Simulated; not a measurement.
# Al2C: what a guessed cell relaxes into, part 2 of 2

The task: take a trial cell of Al2C to zero force and stress.

DFT PBE, scalar-relativistic, plane waves, PAW. The steps go on from the part before.

## 5. Spin check on a coarse mesh

Contents of input.yaml:

```yaml
crystal:
  lattice:
    - [0.0, 2.700361943, 2.700361943]
    - [2.700361943, 0.0, 2.700361943]
    - [2.700361943, 2.700361943, 0.0]
  atoms:
    - { symbol: Al, position: [0.25, 0.25, 0.25] }
    - { symbol: Al, position: [0.75, 0.75, 0.75] }
    - { symbol: C, position: [0.0, 0.0, 0.0], spin: 1.0 }
basis:
  ecutwfc: 420
kpoints:
  mp_grid: { grid: [6, 6, 6] }
hamiltonian:
  xc: pbe
scf:
  occupations: { method: gaussian, width: 0.1 }
  lower_state_search: "off"
output:
  forces: true
  stress: true
  eigenvalues: true
  populations: true
magnetization:
  spin_polarized: true
```

Started as:

```console
$ dft run input.yaml --threads 1 --pin off --max-ram 2560MiB --backend cpu --events-out ev --progress --plain --runs-dir out
```

What it wrote (excerpt; [...] marks lines left out):

```text
[...]
SCF converged after 14 iterations
Magnetization: -0.0000 μB (5.0000 up, 5.0000 down)
Absolute magnetization: 0.0000 μB (∫|ρ↑−ρ↓|, with the PAW one-centre terms)
Spin contamination: 0.0000 ħ² per cell (⟨S²⟩ above its minimum at these occupations)
Per-site moments (μB) at R_I (Å): [(2.8741014594472555e-7, 0.9646650923459162), (2.874101459364916e-7, 0.964665092345916), (-1.658169066741641e-6, 0.964665092345916)]
Free energy (F): -1323.213219 eV
[...]
E sigma→0 (E₀):  -1323.209142 eV
Entropy (-TS):   -0.008154 eV (-2.718 meV/atom)
Fermi energy:    9.108462 eV
[...]
--- Forces (eV/Å), atoms counted from 1 ---
  atom   1  Al    -0.00000000     0.00000000     0.00000000
  atom   2  Al    -0.00000000     0.00000000    -0.00000000
  atom   3  C     -0.00000000     0.00000000     0.00000000
[...]
--- Stress (GPa, compression-positive) ---
        0.157842      -0.000000       0.000000
        0.000000       0.157842       0.000000
       -0.000000       0.000000       0.157842
  P = ⅓ Tr σ = 0.1578 GPa (1.578 kbar)
--- Band table (eV; the first three rows and the last of 32) ---
  k-point 0 ↑: bands = ["-5.3854", "6.0427", "6.0427", "6.0427", "6.8664", "10.2926", "10.2926", "10.2926", "14.9725", "15.1829"]
[...]
--- Löwdin populations: 3 sites ---
  site symbol       q [e]    m [muB]
     0     Al      2.4713    -0.0000
     1     Al      2.4713    -0.0000
     2      C      4.8876    -0.0000
  spilling = 0.016980 (of n_electrons = 10.000000)
```

Run time: 2.3 s. Hardware: 1 thread of Intel Xeon at 2.70GHz, shared host; peak memory 0.29 GiB.

Per atom:

```
atom  Löwdin electrons
 Al1              2.47
 Al2              2.47
  C3              4.89
```

The Löwdin counts miss 0.17 of the 10 electrons, which the atomic orbitals do not span, so they are no charges.

The same cell is solved with trial moments on C. The largest site moment that stays is 0.00 μB and the cell's total 0.00 μB. The workflow keeps spin only above 0.25 μB on a site, so the next run goes without spin.

## 6. Final relaxation

The end of the coarse run is made exact in the group found at a tolerance of 0.06 Å and reduced to its primitive cell.

Contents of input.yaml:

```yaml
crystal:
  lattice:
    - [0.0, 2.700361943, 2.700361943]
    - [2.700361943, 0.0, 2.700361943]
    - [2.700361943, 2.700361943, 0.0]
  atoms:
    - { symbol: Al, position: [0.25, 0.25, 0.25] }
    - { symbol: Al, position: [0.75, 0.75, 0.75] }
    - { symbol: C, position: [0.0, 0.0, 0.0] }
basis:
  ecutwfc: 420
kpoints:
  mp_grid: { grid: [14, 14, 14] }
hamiltonian:
  xc: pbe
scf:
  occupations: { method: gaussian, width: 0.1 }
output:
  forces: true
  stress: true
  eigenvalues: true
relax:
  adjacent_minimum: "off"
  f_tol: 0.01
  max_steps: 80
  cell: { stress_tol: 0.05 }
```

Started as:

```console
$ dft run input.yaml --threads 1 --pin off --max-ram 2560MiB --backend cpu --events-out ev --progress --plain --runs-dir out
```

What it wrote:

```text
Warning: RAYON_NUM_THREADS=1 ignored (pool sized by the plan → 1); use --threads N
[... 9 set-up lines as earlier in the session ...]
Crystal: 3 atoms, lattice volume = 39.382 Å³
Basis set: ecut = 420 eV, 749 PW (Γ), exchange–correlation on 54×54×54 points (8 copies of the dense FFT grid, shifted against one another)
Bands: 9, of which v1, the nominal top of the filled ones, is band 5 counted from 1 (4 counted from 0)
[... 1 set-up line as earlier in the session ...]
Space group: Fm-3m (ITA 225), of the structure as read, at distance tolerance 3.4e-5 Å
k-points: 104 of 2744
[... 8 set-up lines as earlier in the session ...]
SCF iter   1: F=—  HF=-1323.281400 eV  |F-HF|=—  |Δ(HF+E_count)|=         —  Δρ=2.09e-3  dr2=1.99e-3  ethr=1.77e-3  ⟨swp⟩=5.3  Hψ=6600  notcnv=0
preconditioner: auto → none  [metal: Δε(μ)=0.043 eV  Ē_g=9.022 eV  σ=0.100 eV  W_gap=0.24  n_scr=8 (ndim 8)  ℏωp=18.7 eV  f_vac=0.000  D(μ)=0.77/eV (n_scr^D=0)  sad-step TF]
SCF iter   2: F=—  HF=-1323.281860 eV  |F-HF|=—  |Δ(HF+E_count)|=   4.60e-4  Δρ=1.38e-3  dr2=9.78e-4  ethr=1.99e-5  ⟨swp⟩=1.4  Hψ=1869  notcnv=0
SCF iter   3: F=—  HF=-1323.281921 eV  |F-HF|=—  |Δ(HF+E_count)|=   6.12e-5  Δρ=1.40e-4  dr2=6.60e-6  ethr=9.78e-6  ⟨swp⟩=1.8  Hψ=1208  notcnv=0
SCF iter   4: F=—  HF=-1323.281929 eV  |F-HF|=—  |Δ(HF+E_count)|=   7.48e-6  Δρ=2.56e-5  dr2=3.14e-7  ethr=6.60e-8  ⟨swp⟩=2.1  Hψ=1416  notcnv=0
iter 5 did not close the SCF: its close was put off for the readings that it lacked (scf_convergence_deferred on its scf_iter line)
SCF iter   5: F=-1323.281929 eV  HF=-1323.281929 eV  |F-HF|=2.76e-10  |Δ(HF+E_count)|=   7.17e-8  Δρ=3.90e-6  dr2=4.86e-9  ethr=3.14e-9  ⟨swp⟩=2.0  Hψ=1292  notcnv=0
SCF iter   6: F=-1323.281929 eV  HF=-1323.281929 eV  |F-HF|=1.27e-11  |Δ(HF+E_count)|=   1.10e-9  Δρ=3.43e-7  dr2=3.70e-11  ethr=4.86e-11  ⟨swp⟩=1.7  Hψ=2787  notcnv=0
SCF 1 converged in 6 iterations: F = -1323.281929 eV  dr2 = 3.70e-11
relax step   1: F+E_penalty+E_count = -1323.28192879 eV  Δ(F+E_penalty+E_count) = +0.000e0 eV  max|allowed force component| = 1.735e-17 eV/Å  Δτ_max = 0.0000 Å  P = +0.142 GPa  Ω = 39.382 Å³  (6 SCF iters, dr2 threshold 1.00e-7 eV, accepted)
Crystal: 3 atoms, lattice volume = 39.419 Å³
[... 2 set-up lines as earlier in the session ...]
iter 1 solved again at ethr=5.26e-8 eV; its pass at ethr=3.10e-3 eV (dr2=5.26e-6 eV) is discarded
SCF iter   1: F=—  HF=-1323.281918 eV  |F-HF|=—  |Δ(HF+E_count)|=         —  Δρ=9.23e-5  dr2=5.48e-6  ethr=5.26e-8  ⟨swp⟩=1.0  Hψ=6656  notcnv=0
preconditioner: auto → none  [metal: Δε(μ)=0.042 eV  Ē_g=9.022 eV  σ=0.100 eV  W_gap=0.23  n_scr=8 (ndim 8)  ℏωp=18.7 eV  f_vac=0.000  D(μ)=0.76/eV (n_scr^D=0)]
SCF iter   2: F=—  HF=-1323.281917 eV  |F-HF|=—  |Δ(HF+E_count)|=   9.97e-7  Δρ=2.48e-5  dr2=4.09e-7  ethr=5.26e-8  ⟨swp⟩=1.7  Hψ=1173  notcnv=0
iter 3 did not close the SCF: its close was put off for the readings that it lacked (scf_convergence_deferred on its scf_iter line)
SCF iter   3: F=-1323.281916 eV  HF=-1323.281916 eV  |F-HF|=4.23e-9  |Δ(HF+E_count)|=   1.52e-7  Δρ=3.52e-6  dr2=3.91e-9  ethr=4.09e-9  ⟨swp⟩=2.1  Hψ=1366  notcnv=0
iter 4 did not close the SCF: its close was put off for the readings that it lacked (scf_convergence_deferred on its scf_iter line)
SCF iter   4: F=-1323.281916 eV  HF=-1323.281916 eV  |F-HF|=2.27e-12  |Δ(HF+E_count)|=   3.97e-9  Δρ=1.67e-7  dr2=6.33e-12  ethr=3.91e-11  ⟨swp⟩=2.1  Hψ=1365  notcnv=0
iter 5 did not close the SCF: its close was put off for the readings that it lacked (scf_convergence_deferred on its scf_iter line)
SCF iter   5: F=-1323.281916 eV  HF=-1323.281916 eV  |F-HF|=9.09e-13  |Δ(HF+E_count)|=  3.18e-12  Δρ=2.62e-8  dr2=1.96e-13  ethr=1.00e-12  ⟨swp⟩=1.0  Hψ=936  notcnv=0
iter 6 did not close the SCF: its close was put off for the readings that it lacked (scf_convergence_deferred on its scf_iter line)
SCF iter   6: F=-1323.281916 eV  HF=-1323.281916 eV  |F-HF|=2.27e-13  |Δ(HF+E_count)|=  4.55e-13  Δρ=1.94e-9  dr2=9.55e-16  ethr=1.00e-12  ⟨swp⟩=1.0  Hψ=936  notcnv=0
SCF iter   7: F=-1323.281916 eV  HF=-1323.281916 eV  |F-HF|=2.27e-13  |Δ(HF+E_count)|=  2.27e-13  Δρ=3.50e-10  dr2=6.16e-17  ethr=1.00e-12  ⟨swp⟩=1.0  Hψ=2288  notcnv=0
SCF 2 converged in 7 iterations: F = -1323.281916 eV  dr2 = 6.16e-17
relax step   2: F+E_penalty+E_count = -1323.28191641 eV  Δ(F+E_penalty+E_count) = +1.239e-5 eV  max|allowed force component| = 6.939e-17 eV/Å  Δτ_max = 0.0000 Å  P = +0.054 GPa  Ω = 39.419 Å³  energy of the carried Pulay correction = -3.507e-5 eV  (7 SCF iters, dr2 threshold 5.06e-8 eV, accepted)
Crystal: 3 atoms, lattice volume = 39.442 Å³
iter 1 solved again at ethr=2.01e-8 eV; its pass at ethr=3.10e-3 eV (dr2=2.01e-6 eV) is discarded
SCF iter   1: F=—  HF=-1323.281899 eV  |F-HF|=—  |Δ(HF+E_count)|=         —  Δρ=5.70e-5  dr2=2.09e-6  ethr=2.01e-8  ⟨swp⟩=1.0  Hψ=6656  notcnv=0
preconditioner: auto → none  [metal: Δε(μ)=0.042 eV  Ē_g=9.018 eV  σ=0.100 eV  W_gap=0.23  n_scr=8 (ndim 8)  ℏωp=18.7 eV  f_vac=0.000  D(μ)=0.76/eV (n_scr^D=0)]
SCF iter   2: F=—  HF=-1323.281899 eV  |F-HF|=—  |Δ(HF+E_count)|=   3.39e-7  Δρ=1.50e-5  dr2=1.50e-7  ethr=2.01e-8  ⟨swp⟩=1.8  Hψ=1201  notcnv=0
iter 3 did not close the SCF: its close was put off for the readings that it lacked (scf_convergence_deferred on its scf_iter line)
SCF iter   3: F=-1323.281899 eV  HF=-1323.281899 eV  |F-HF|=1.70e-9  |Δ(HF+E_count)|=   5.59e-8  Δρ=2.21e-6  dr2=1.59e-9  ethr=1.50e-9  ⟨swp⟩=2.1  Hψ=1369  notcnv=0
iter 4 did not close the SCF: its close was put off for the readings that it lacked (scf_convergence_deferred on its scf_iter line)
SCF iter   4: F=-1323.281899 eV  HF=-1323.281899 eV  |F-HF|=2.50e-12  |Δ(HF+E_count)|=   1.59e-9  Δρ=1.40e-7  dr2=7.12e-12  ethr=1.59e-11  ⟨swp⟩=2.1  Hψ=1394  notcnv=0
iter 5 did not close the SCF: its close was put off for the readings that it lacked (scf_convergence_deferred on its scf_iter line)
SCF iter   5: F=-1323.281899 eV  HF=-1323.281899 eV  |F-HF|=2.27e-13  |Δ(HF+E_count)|=  6.82e-13  Δρ=1.78e-8  dr2=1.13e-13  ethr=1.00e-12  ⟨swp⟩=1.0  Hψ=936  notcnv=0
iter 6 did not close the SCF: its close was put off for the readings that it lacked (scf_convergence_deferred on its scf_iter line)
SCF iter   6: F=-1323.281899 eV  HF=-1323.281899 eV  |F-HF|=9.09e-13  |Δ(HF+E_count)|=    0.00e0  Δρ=1.51e-9  dr2=6.23e-16  ethr=1.00e-12  ⟨swp⟩=1.0  Hψ=936  notcnv=0
SCF iter   7: F=-1323.281899 eV  HF=-1323.281899 eV  |F-HF|=0.00e0  |Δ(HF+E_count)|=  4.55e-13  Δρ=3.81e-10  dr2=7.78e-17  ethr=1.00e-12  ⟨swp⟩=1.0  Hψ=2288  notcnv=0
SCF 3 converged in 7 iterations: F = -1323.281899 eV  dr2 = 7.78e-17
relax step   3: F+E_penalty+E_count = -1323.28189865 eV  Δ(F+E_penalty+E_count) = +1.775e-5 eV  max|allowed force component| = 2.776e-16 eV/Å  Δτ_max = 0.0000 Å  P = +0.000 GPa  Ω = 39.442 Å³  energy of the carried Pulay correction = -5.669e-5 eV  (7 SCF iters, dr2 threshold 7.36e-9 eV, accepted)
[... 1 set-up line as earlier in the session ...]
iter 1 solved again at ethr=2.05e-8 eV; its pass at ethr=3.10e-3 eV (dr2=2.05e-6 eV) is discarded
SCF iter   1: F=—  HF=-1323.281950 eV  |F-HF|=—  |Δ(HF+E_count)|=         —  Δρ=3.53e-6  dr2=8.06e-10  ethr=2.05e-8  ⟨swp⟩=3.0  Hψ=9506  notcnv=0
preconditioner: auto → none  [metal: Δε(μ)=0.042 eV  Ē_g=9.019 eV  σ=0.100 eV  W_gap=0.24  n_scr=8 (ndim 8)  ℏωp=18.7 eV  f_vac=0.000  D(μ)=0.76/eV (n_scr^D=0)]
SCF iter   2: F=—  HF=-1323.281950 eV  |F-HF|=—  |Δ(HF+E_count)|=   3.62e-7  Δρ=1.89e-6  dr2=5.04e-10  ethr=8.06e-12  ⟨swp⟩=2.8  Hψ=1646  notcnv=0
SCF iter   3: F=—  HF=-1323.281950 eV  |F-HF|=—  |Δ(HF+E_count)|=  4.32e-10  Δρ=8.03e-7  dr2=4.51e-11  ethr=5.04e-12  ⟨swp⟩=2.1  Hψ=1416  notcnv=0
iter 4 did not close the SCF: its close was put off for the readings that it lacked (scf_convergence_deferred on its scf_iter line)
SCF iter   4: F=-1323.281950 eV  HF=-1323.281950 eV  |F-HF|=9.09e-13  |Δ(HF+E_count)|=  1.50e-10  Δρ=1.09e-7  dr2=1.96e-12  ethr=1.00e-12  ⟨swp⟩=2.0  Hψ=1455  notcnv=0
iter 5 did not close the SCF: its close was put off for the readings that it lacked (scf_convergence_deferred on its scf_iter line)
SCF iter   5: F=-1323.281950 eV  HF=-1323.281950 eV  |F-HF|=4.55e-13  |Δ(HF+E_count)|=  2.27e-12  Δρ=2.53e-8  dr2=2.56e-13  ethr=1.00e-12  ⟨swp⟩=1.0  Hψ=936  notcnv=0
iter 6 did not close the SCF: its close was put off for the readings that it lacked (scf_convergence_deferred on its scf_iter line)
SCF iter   6: F=-1323.281950 eV  HF=-1323.281950 eV  |F-HF|=4.55e-13  |Δ(HF+E_count)|=    0.00e0  Δρ=8.31e-9  dr2=2.95e-14  ethr=1.00e-12  ⟨swp⟩=1.0  Hψ=936  notcnv=0
iter 7 did not close the SCF: its close was put off for the readings that it lacked (scf_convergence_deferred on its scf_iter line)
SCF iter   7: F=-1323.281950 eV  HF=-1323.281950 eV  |F-HF|=0.00e0  |Δ(HF+E_count)|=  4.55e-13  Δρ=1.44e-9  dr2=9.11e-16  ethr=1.00e-12  ⟨swp⟩=1.0  Hψ=936  notcnv=0
SCF iter   8: F=-1323.281950 eV  HF=-1323.281950 eV  |F-HF|=0.00e0  |Δ(HF+E_count)|=    0.00e0  Δρ=4.42e-10  dr2=7.92e-17  ethr=1.00e-12  ⟨swp⟩=1.8  Hψ=2415  notcnv=0
SCF 4 converged in 8 iterations: F = -1323.281950 eV  dr2 = 7.92e-17
relax step   4: F+E_penalty+E_count = -1323.28195045 eV  Δ(F+E_penalty+E_count) = -5.180e-5 eV  max|allowed force component| = 9.734e-17 eV/Å  Δτ_max = 0.0000 Å  P = +0.002 GPa  Ω = 39.442 Å³  stress off target by 2.49e-3 GPa  SCF on the basis re-selected at this cell (its energy is not comparable with the rows above)  (8 SCF iters)
basis re-selected at this cell: Δ(F+E_penalty+E_count) = -5.180e-5 eV, ΔP = +0.002 GPa vs the last step (what re-selecting the basis moved, of the pressure what is left beyond the Pulay correction that the steps carried, after the strain that the cell walked since its last selection, with what the two solves' SCF thresholds leave and, on support functions, any second-order correction that the steps lacked; it is no measure of the basis error at this ecutwfc). This SCF's stress stands 2.49e-3 GPa from its target on what of the cell is left free (relax.cell.stress_tol is 5.00e-2 GPa) and its largest allowed force component is 9.73e-17 eV/Å (relax.f_tol is 1.00e-2 eV/Å): within both
SCF converged after 8 iterations
Free energy (F): -1323.281950 eV
Harris-Foulkes:  -1323.281950 eV  (|F-HF|=0.00e0)
Internal energy: -1323.278138 eV  (E = F + TS)
E sigma→0 (E₀):  -1323.280044 eV
Entropy (-TS):   -0.003813 eV (-1.271 meV/atom)
Fermi energy:    8.968543 eV
--- Per-component energies (eV) ---
  E_band       = 28.242745
  E_kinetic    = 129.071318
  E_local      = -91.963333  (includes V_loc(G=0)·N_el)
  E_nonlocal   = 48.434539
  E_hartree    = 35.894418
  E_xc         = -127.026944
  E_vxc        = -116.804070  (∫ρ·V_xc dr)
  E_paw        = -1032.553102  (= ΣΔE_a)
  E_vpaw       = -12.284545  (= ΣTr[D̂ρ^β])
  E_aug_tail   = 0.000000  (compensation charges beyond the density's cutoff)
  E_ewald      = -285.135033
  E_smearing   = -0.003813  (= −TS)
  E_closure    = -0.000000  (closes the sum)
  Σ components = -1323.281950   (vs F -1323.281950, Δ=0.00e0)
--- Forces (eV/Å), atoms counted from 1 ---
  atom   1  Al     0.00000000     0.00000000    -0.00000000
  atom   2  Al     0.00000000    -0.00000000     0.00000000
  atom   3  C     -0.00000000     0.00000000    -0.00000000
  max |Σ_I F_I| component: 6.71e-17 eV/Å
--- Stress (GPa, compression-positive) ---
        0.002495      -0.000000       0.000000
       -0.000000       0.002495      -0.000000
        0.000000      -0.000000       0.002495
  P = ⅓ Tr σ = 0.0025 GPa (0.025 kbar)
--- Band table (eV; the first three rows and the last of 104) ---
  k-point 0: bands = ["-5.3871", "6.0356", "6.0356", "6.0356", "6.8452", "10.2754", "10.2754", "10.2754", "14.9380"]
  k-point 1: bands = ["-5.3264", "5.3124", "5.9794", "5.9794", "7.3749", "10.2575", "10.3840", "10.3840", "14.4362"]
  k-point 2: bands = ["-5.1471", "4.2220", "5.8362", "5.8362", "7.8115", "10.4129", "10.6338", "10.6338", "13.7473"]
  k-point 103: bands = ["-2.7445", "1.3739", "1.9824", "2.9113", "9.1923", "10.3301", "11.2722", "11.8119", "14.9666"]
--- Relaxed structure (3 steps of the walk, 3 accepted, 1 SCFs on fresh bases) ---
  F+E_penalty+E_count = -1323.28195045 eV   max|allowed force component| = 9.734e-17 eV/Å   (the final SCF, on the basis selected at the relaxed cell)
  cell:  # Å, volume = 39.4416 Å³
    - [8.136672215030146e-34, 2.701728265509443, 2.701728265509443]
    - [2.701728265509443, -1.146458707401508e-34, 2.701728265509443]
    - [2.701728265509443, 2.701728265509443, 5.97113910104952e-34]
  atoms:
    - { symbol: Al, position: [0.25, 0.25, 0.25] }
    - { symbol: Al, position: [0.7499999999999999, 0.7499999999999999, 0.7499999999999999] }
    - { symbol: C, position: [-5.0457256910262105e-36, 2.2380734200073318e-35, -6.531583563230251e-36] }
```

It took 13 s on 1 thread of Intel Xeon at 2.70GHz, shared host; peak memory 0.36 GiB.

Step by step:

| step | E - E(step 1) (eV/cell) | largest force component (eV/Å) | pressure (GPa) | volume (Å³) |
| --- | --- | --- | --- | --- |
| 1 | 0.0000 | 0.0000 | 0.14 | 39.38 |
| 2 | 0.0000 | 0.0000 | 0.05 | 39.42 |
| 3 | 0.0000 | 0.0000 | 0.00 | 39.44 |
| 4 | 0.0000 | 0.0000 | 0.00 | 39.44 |

Step 1 is the start. Step 4 repeats the geometry before it on a plane-wave basis chosen anew for that cell, so its energy need not be comparable with the rows above.

Lengths and angles in the start's conventional setting:

|  | before | after | change |
| --- | --- | --- | --- |
| a (Å) | 5.401 | 5.403 | +0.1 % |
| b (Å) | 5.401 | 5.403 | +0.1 % |
| c (Å) | 5.401 | 5.403 | +0.1 % |
| volume (Å³/atom) | 13.13 | 13.15 | +0.2 % |
| shortest distance (Å) | 2.339 | 2.340 | +0.1 % |
| space group (0.01 Å) | Fm-3m | Fm-3m | same |

Forces and stress were held to the start's 48 operations: a distortion of lower symmetry was not tested.

## 7. Variant: occupations.method methfessel_paxton, occupations.width 0.001, dr2_threshold 1.0e-06

Contents of input.yaml:

```yaml
crystal:
  lattice:
    - [0.0, 2.7017282655, 2.7017282655]
    - [2.7017282655, 0.0, 2.7017282655]
    - [2.7017282655, 2.7017282655, 0.0]
  atoms:
    - { symbol: Al, position: [0.25, 0.25, 0.25] }
    - { symbol: Al, position: [0.75, 0.75, 0.75] }
    - { symbol: C, position: [0.0, 0.0, 0.0] }
basis:
  ecutwfc: 420
kpoints:
  mp_grid: { grid: [14, 14, 14] }
hamiltonian:
  xc: pbe
scf:
  occupations: { method: methfessel_paxton, width: 0.001 }
  convergence: { dr2_threshold: 1.0e-06 }
output:
  forces: true
  eigenvalues: true
  stress: true
```

Started as:

```console
$ dft run input.yaml --threads 1 --pin off --max-ram 2560MiB --backend cpu --events-out ev --progress --plain --runs-dir out
```

What it wrote (excerpt; [...] marks lines left out):

```text
Warning: scf.convergence.dr2_threshold = 1e-6 eV is looser than this run's default, which is 1e-7 eV or tighter. The error in the forces grows as the threshold's square root, so leave the key out unless less accurate forces are enough
Warning: output.stress: scf.convergence.dr2_threshold = 1e-6 eV is looser than the 3e-10 eV advised for a printed stress (1e-10 eV for each atom of the cell: 3). What an SCF threshold leaves in a stress goes as its square root, and in the free energy as the threshold itself, and one [...]
Warning: RAYON_NUM_THREADS=1 ignored (pool sized by the plan → 1); use --threads N
[...]
[... 4 set-up lines as earlier in the session ...]
[...]
Crystal: 3 atoms, lattice volume = 39.442 Å³
Basis set: ecut = 420 eV, 749 PW (Γ), exchange–correlation on 54×54×54 points (8 copies of the dense FFT grid, shifted against one another)
Bands: 9, of which v1, the nominal top of the filled ones, is band 5 counted from 1 (4 counted from 0)
[...]
SCF iter   1: F=—  HF=-1323.279840 eV  |F-HF|=—  |Δ(HF+E_count)|=         —  Δρ=2.10e-3  dr2=1.97e-3  ethr=1.77e-3  ⟨swp⟩=6.1  Hψ=6929  notcnv=0
[...]
SCF iter   4: F=-1323.280358 eV  HF=-1323.280358 eV  |F-HF|=7.06e-8  |Δ(HF+E_count)|=   4.34e-5  S|Δr|=    0.00e0  Δρ=5.14e-5  dr2=8.52e-7  ethr=1.00e-8  ⟨swp⟩=3.8  Hψ=4413  notcnv=0
[...]
SCF converged after 4 iterations
Stability not checked: this state was not tested for a lower state beside it, because cold or Methfessel-Paxton smearing, or corrected tetrahedra, fill the levels in a way that the test cannot read (fill_not_monotonic; see scf.lower_state_search)
Free energy (F): -1323.280358 eV
[...]
E sigma→0 (E₀):  -1323.280358 eV
Entropy (-TS):   -0.000001 eV (-0.000 meV/atom)
Fermi energy:    8.941649 eV
[...]
--- Forces (eV/Å), atoms counted from 1 ---
  atom   1  Al     0.00000000     0.00000000    -0.00000000
  atom   2  Al    -0.00000000    -0.00000000    -0.00000000
  atom   3  C     -0.00000000     0.00000000     0.00000000
[...]
--- Stress (GPa, compression-positive) ---
        0.018180      -0.000000       0.000000
       -0.000000       0.018180      -0.000000
        0.000000      -0.000000       0.018180
  P = ⅓ Tr σ = 0.0182 GPa (0.182 kbar)
--- Band table (eV; the first three rows and the last of 104) ---
  k-point 0: bands = ["-5.3866", "6.0367", "6.0367", "6.0367", "6.8463", "10.2745", "10.2745", "10.2745", "14.9366"]
[...]
```

Run time: 5.5 s. Hardware: 1 thread of Intel Xeon at 2.70GHz, shared host; peak memory 0.34 GiB.

```
    run     ending        energy change  pressure (GPa)  gap (eV)  force (eV/Å)  cycles   time
 step 6  converged                    0             0.0      0.00          0.00       -   13 s
variant  converged  -0.1 meV/atom (σ→0)             0.0      0.00          0.00       4  5.5 s
```

Changing the smearing and convergence setting leaves the energy as it was (-0.1 meV/atom).

## 8. Outcome

This closing draws on all 2 parts. Changes of volume or cell count from the first structure of part 1.

| quantity | value |
| --- | --- |
| symmetry at the end (tolerance 0.05 Å) | space group Fm-3m (No. 225) |
| conventional cell | a = 5.403 Å, b = 5.403 Å, c = 5.403 Å, α = 90.00°, β = 90.00°, γ = 90.00° |
| volume | 13.15 Å³/atom |
| energy over the elements | +0.89 eV/atom |
| gap on the mesh | none (metal) |

The space group Fm-3m (No. 225) is kept, and the volume per atom grows by 10.6 % from the first guess. The formation energy is positive, so the separate elements lie lower. No finished test with a distortion of lower symmetry is shown, so the end may be a saddle point. Other magnetic orders were not searched.
